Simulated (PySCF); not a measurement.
# SbAt (triplet): changing the method

Starting from one script, swap the method and compare what comes out for SbAt (triplet).

The runs use PySCF 2.14.0; each script names its method and basis.

2 further runs of the same task are left out: 2 for a known fault of the program.

### Step 1. Starting geometry

SbAt (triplet): 2 atoms, charge 0, spin multiplicity 3.

Bond lengths: Sb1–At2 2.929 Å.

### Step 2. The run that the others are compared with

input.py

```python
from pyscf import gto, scf, mp

mol = gto.M(
    atom='Sb 0 0 0; At 0 0 2.929',
    basis='sbkjc',
    ecp={'Sb': 'sbkjc', 'At': 'sbkjc'},
    charge=0,
    spin=2,
    verbose=4,
)
mf = scf.UHF(mol)
mf.kernel()
mp.MP2(mf).kernel()
mf.dip_moment()
print('orbital energies (hartree):', [e[max(0, n-3):n+3].round(4) for e, n in zip(mf.mo_energy, mol.nelec)])
```

Run with:

```console
$ OMP_NUM_THREADS=1 python input.py
```

Output:

```text
PySCF version 2.14.0

[INPUT] verbose = 4
[INPUT] num. atoms = 2
[INPUT] num. electrons = 12
[INPUT] charge = 0
[INPUT] spin (= nelec alpha-beta = 2S) = 2
[INPUT] symmetry False subgroup None
[INPUT] Mole.unit = angstrom
[INPUT] Symbol           X                Y                Z      unit          X                Y                Z       unit  Magmom
[INPUT]  1 Sb     0.000000000000   0.000000000000   0.000000000000 AA    0.000000000000   0.000000000000   0.000000000000 Bohr   0.0
[INPUT]  2 At     0.000000000000   0.000000000000   2.929000000000 AA    0.000000000000   0.000000000000   5.535007818851 Bohr   0.0

nuclear repulsion = 6.32338763475589
number of shells = 8
number of NR pGTOs = 40
number of NR cGTOs = 16
basis = sbkjc
ecp = {'Sb': 'sbkjc', 'At': 'sbkjc'}

******** <class 'pyscf.scf.uhf.UHF'> ********
method = UHF
initial guess = minao
damping factor = 0
level_shift factor = 0
DIIS = <class 'pyscf.scf.diis.CDIIS'>
diis_start_cycle = 1
diis_space = 8
diis_damp = 0
SCF conv_tol = 1e-09
SCF conv_tol_grad = None
SCF max_cycles = 50
direct_scf = True
direct_scf_tol = 1e-13
number electrons alpha = 7  beta = 5
Set gradient conv threshold to 3.16228e-05
init E= -15.726732978092
[... the frontier-level lines of each cycle are left out ...]

cycle= 1 E= -16.1933059593784  delta_E= -0.467  |g|= 0.124  |ddm|= 1.54
cycle= 2 E= -16.2196588974766  delta_E= -0.0264  |g|= 0.0447  |ddm|= 0.465
cycle= 3 E= -16.2231185643313  delta_E= -0.00346  |g|= 0.0161  |ddm|= 0.114
cycle= 4 E= -16.224190120669  delta_E= -0.00107  |g|= 0.00851  |ddm|= 0.0788
cycle= 5 E= -16.2246653823544  delta_E= -0.000475  |g|= 0.0065  |ddm|= 0.0477
cycle= 6 E= -16.2252099478474  delta_E= -0.000545  |g|= 0.00432  |ddm|= 0.0771
cycle= 7 E= -16.2255649322719  delta_E= -0.000355  |g|= 0.00116  |ddm|= 0.111
cycle= 8 E= -16.2255711191261  delta_E= -6.19e-06  |g|= 0.000444  |ddm|= 0.00784
cycle= 9 E= -16.2255733825753  delta_E= -2.26e-06  |g|= 5.54e-05  |ddm|= 0.00932
cycle= 10 E= -16.2255733900346  delta_E= -7.46e-09  |g|= 1.1e-05  |ddm|= 0.000299
cycle= 11 E= -16.2255733903963  delta_E= -3.62e-10  |g|= 4.12e-06  |ddm|= 0.000128
Extra cycle  E= -16.2255733904434  delta_E= -4.71e-11  |g|= 2.3e-06  |ddm|= 1.38e-05
converged SCF energy = -16.2255733904434  <S^2> = 2.1068504  2S+1 = 3.0704074

******** <class 'pyscf.mp.ump2.UMP2'> ********
nocc = (np.int64(7), np.int64(5)), nmo = (16, 16)
E(UMP2) = -16.2544865139734  E_corr = -0.0289131235299822
E(SCS-UMP2) = -16.2554883858295  E_corr = -0.0299149953861087
E_corr(same-spin) = -0.00551625328831147
E_corr(oppo-spin) = -0.0233968702416707
Dipole moment(X, Y, Z, Debye):  0.00000, -0.00000, -2.62817
orbital energies (hartree): [array([-0.3816, -0.3242, -0.3242, -0.0145,  0.2246,  0.2246]), array([-0.3732, -0.3557, -0.3557, -0.0013, -0.0013,  0.0212])]
```

It took 0.84 s on 1 thread of Arm Neoverse V1, shared host; peak memory 0.11 GiB.

In short: E(SCF) = -16.225573 Eh, 11 cycles, E(MP2) − E(SCF) = -0.02891 Eh, ⟨S²⟩ = 2.107, μ = 2.63 D (of the SCF density).

The bond length is a typed value, not an optimised one. The triplet is typed in the script; nothing here shows that it is the ground state.

### Step 3. ROHF

Run 1 changes SCF type: UHF → ROHF.

input.py

```python
from pyscf import gto, scf, mp

mol = gto.M(
    atom='Sb 0 0 0; At 0 0 2.929',
    basis='sbkjc',
    ecp={'Sb': 'sbkjc', 'At': 'sbkjc'},
    charge=0,
    spin=2,
    verbose=4,
)
mf = scf.ROHF(mol)
mf.kernel()
mp.MP2(mf).kernel()
mf.dip_moment()
print('orbital energies (hartree):', mf.mo_energy[..., max(0, mol.nelec[1]-3):mol.nelec[0]+3].round(4))
```

Run with:

```console
$ OMP_NUM_THREADS=1 python input.py
```

Output, cut to the lines that bear on the results:

```text
[lines on the frontier levels of each cycle are left out]
[... 20 set-up lines left out, the same as in an earlier log ...]
******** <class 'pyscf.scf.rohf.ROHF'> ********
method = ROHF
[... 12 set-up lines left out, the same as in an earlier log ...]
num. doubly occ = 5  num. singly occ = 2
[... 1 set-up line left out, the same as in an earlier log ...]
init E= -15.726732978092
cycle= 1 E= -16.1933059593784  delta_E= -0.467  |g|= 0.149  |ddm|= 1.54
cycle= 2 E= -16.2110801188314  delta_E= -0.0178  |g|= 0.0894  |ddm|= 0.568
cycle= 3 E= -16.2214358558628  delta_E= -0.0104  |g|= 0.0206  |ddm|= 0.225
cycle= 4 E= -16.221992054245  delta_E= -0.000556  |g|= 0.00467  |ddm|= 0.0581
cycle= 5 E= -16.2220257207685  delta_E= -3.37e-05  |g|= 0.00142  |ddm|= 0.0135
cycle= 6 E= -16.2220296792139  delta_E= -3.96e-06  |g|= 0.000116  |ddm|= 0.0068
cycle= 7 E= -16.2220296933106  delta_E= -1.41e-08  |g|= 1.54e-05  |ddm|= 0.00042
cycle= 8 E= -16.2220296935941  delta_E= -2.83e-10  |g|= 2.76e-06  |ddm|= 6.4e-05
Extra cycle  E= -16.2220296936019  delta_E= -7.87e-12  |g|= 8.06e-07  |ddm|= 7.61e-06
converged SCF energy = -16.2220296936019

WARN: RMP2 method does not support ROHF method. ROHF object is converted to UHF object and UMP2 method is called.

******** <class 'pyscf.mp.ump2.UMP2'> ********
nocc = (np.int64(7), np.int64(5)), nmo = (16, 16)
E(UMP2) = -16.2545292357577  E_corr = -0.0324995421557461
E(SCS-UMP2) = -16.2557732979668  E_corr = -0.033743604364893
E_corr(same-spin) = -0.00606443794846417
E_corr(oppo-spin) = -0.0264351042072819
Dipole moment(X, Y, Z, Debye): -0.00000, -0.00000, -3.03944
orbital energies (hartree): [-0.3741 -0.3559 -0.3559 -0.1715 -0.1715 -0.0024  0.2378  0.2388]
```

Wall time 0.79 s (1 thread of Arm Neoverse V1, shared host); peak memory 0.14 GiB.

Outcome: E(SCF) = -16.222030 Eh (+0.0964 eV from the base), 8 cycles, E(MP2) − E(SCF) = -0.03250 Eh, μ = 3.04 D (of the SCF density).

On these ROHF orbitals the MP2 class gives a UMP2 expression without the singles term, not ROMP2.

### Step 4. X3lyp (UKS)

Run 2 changes functional: none (Hartree–Fock) → x3lyp; SCF type: UHF → UKS; step after the SCF: mp2 → analyze.

input.py: that of step 2 with these lines changed.

```diff
@@ -1,2 +1,2 @@
-from pyscf import gto, scf, mp
+from pyscf import gto, dft
 
@@ -10,5 +10,5 @@
 )
-mf = scf.UHF(mol)
+mf = dft.UKS(mol, xc='x3lyp')
 mf.kernel()
-mp.MP2(mf).kernel()
+mf.mulliken_pop()
 mf.dip_moment()
```

Run with:

```console
$ OMP_NUM_THREADS=1 python input.py
```

Output:

```text
[... 20 set-up lines left out, the same as in an earlier log ...]
******** <class 'pyscf.dft.uks.UKS'> ********
method = UKS
[... 13 set-up lines left out, the same as in an earlier log ...]
XC library pyscf.dft.libxc version 7.0.0
    S. Lehtola, C. Steigemann, M. J.T. Oliveira, and M. A.L. Marques.,  SoftwareX 7, 1–5 (2018)
XC functionals = x3lyp
    X. Xu and W. A. Goddard.,  Proc. Natl. Acad. Sci. U. S. A. 101, 2673 (2004)
radial grids:
    Treutler-Ahlrichs [JCP 102, 346 (1995); DOI:10.1063/1.469408] (M4) radial grids
[... 1 set-up line left out, the same as in an earlier log ...]
becke partition: Becke, JCP 88, 2547 (1988); DOI:10.1063/1.454033
pruning grids: <function nwchem_prune>
grids dens level: 3
symmetrized grids: False
atomic radii adjust function: <function treutler_atomic_radii_adjust>
small_rho_cutoff = 0
[... 1 set-up line left out, the same as in an earlier log ...]
tot grids = 45968
init E= -16.3057818181862
[... the frontier-level lines of each cycle are left out ...]

cycle= 1 E= -16.5358222172746  delta_E= -0.23  |g|= 0.126  |ddm|= 1.62
cycle= 2 E= -16.5220988495734  delta_E= 0.0137  |g|= 0.171  |ddm|= 0.742
cycle= 3 E= -16.5601382293985  delta_E= -0.038  |g|= 0.0464  |ddm|= 0.446
cycle= 4 E= -16.5633047964073  delta_E= -0.00317  |g|= 0.00402  |ddm|= 0.128
cycle= 5 E= -16.5633678977542  delta_E= -6.31e-05  |g|= 0.00124  |ddm|= 0.0219
cycle= 6 E= -16.5633756753587  delta_E= -7.78e-06  |g|= 0.000301  |ddm|= 0.00898
cycle= 7 E= -16.5633763950677  delta_E= -7.2e-07  |g|= 7.05e-05  |ddm|= 0.00346
cycle= 8 E= -16.5633764139398  delta_E= -1.89e-08  |g|= 1.11e-05  |ddm|= 0.000453
cycle= 9 E= -16.5633764146201  delta_E= -6.8e-10  |g|= 7.11e-07  |ddm|= 0.000107
Extra cycle  E= -16.5633764146204  delta_E= -2.49e-13  |g|= 8.73e-07  |ddm|= 4.41e-06
converged SCF energy = -16.5633764146204  <S^2> = 2.0061711  2S+1 = 3.0041112
 ** Mulliken pop       alpha | beta **
pop of  0 Sb 5s        0.87453 | 0.86514
pop of  0 Sb 6s        0.14299 | 0.14061
pop of  0 Sb 5px       0.79932 | 0.04707
pop of  0 Sb 5py       0.79932 | 0.04707
pop of  0 Sb 5pz       0.35524 | 0.28760
pop of  0 Sb 6px       0.20211 | 0.02136
pop of  0 Sb 6py       0.20211 | 0.02136
pop of  0 Sb 6pz       0.02446 | 0.02153
pop of  1 At 6s        0.96674 | 0.96593
pop of  1 At 7s        0.03069 | 0.03278
pop of  1 At 6px       0.85193 | 0.78026
pop of  1 At 6py       0.85193 | 0.78026
pop of  1 At 6pz       0.57915 | 0.64576
pop of  1 At 7px       0.14663 | 0.15130
pop of  1 At 7py       0.14663 | 0.15130
pop of  1 At 7pz       0.02620 | 0.04066
In total             7.00000 | 5.00000
 ** Mulliken atomic charges   ( Nelec_alpha | Nelec_beta ) **
charge of  0Sb =      0.14817  (     3.40007      1.45175 )
charge of  1At =     -0.14817  (     3.59993      3.54825 )
Dipole moment(X, Y, Z, Debye):  0.00000, -0.00000, -1.96226
orbital energies (hartree): [array([-0.2853, -0.2307, -0.2307, -0.1091,  0.1326,  0.1344]), array([-0.3062, -0.2686, -0.2686, -0.1296, -0.1296, -0.0923])]
```

Run time: 1.6 s. Hardware: 1 thread of Arm Neoverse V1, shared host; peak memory 0.15 GiB.

Result: E(SCF) = -16.563376 Eh, 9 cycles, ⟨S²⟩ = 2.006, μ = 1.96 D.

### Step 5. Comparison

```csv
run,E(SCF) (hartree),from base (eV),cycles,"gap, α spin (eV)",SCF dipole (D),after the SCF
base,-16.225573,0,11,8.43,2.63,MP2 correlation -0.787 eV
ROHF,-16.222030,+0.0964,8,n/a,3.04,MP2 correlation -0.884 eV
x3lyp (UKS),-16.563376,not comparable,9,3.31,1.96,n/a
```

Wall time on 1 thread of Arm Neoverse V1, shared host, start-up included: base 0.84 s; ROHF 0.79 s; x3lyp (UKS) 1.6 s.

**Reading.** A lower total energy from another functional means nothing by itself.
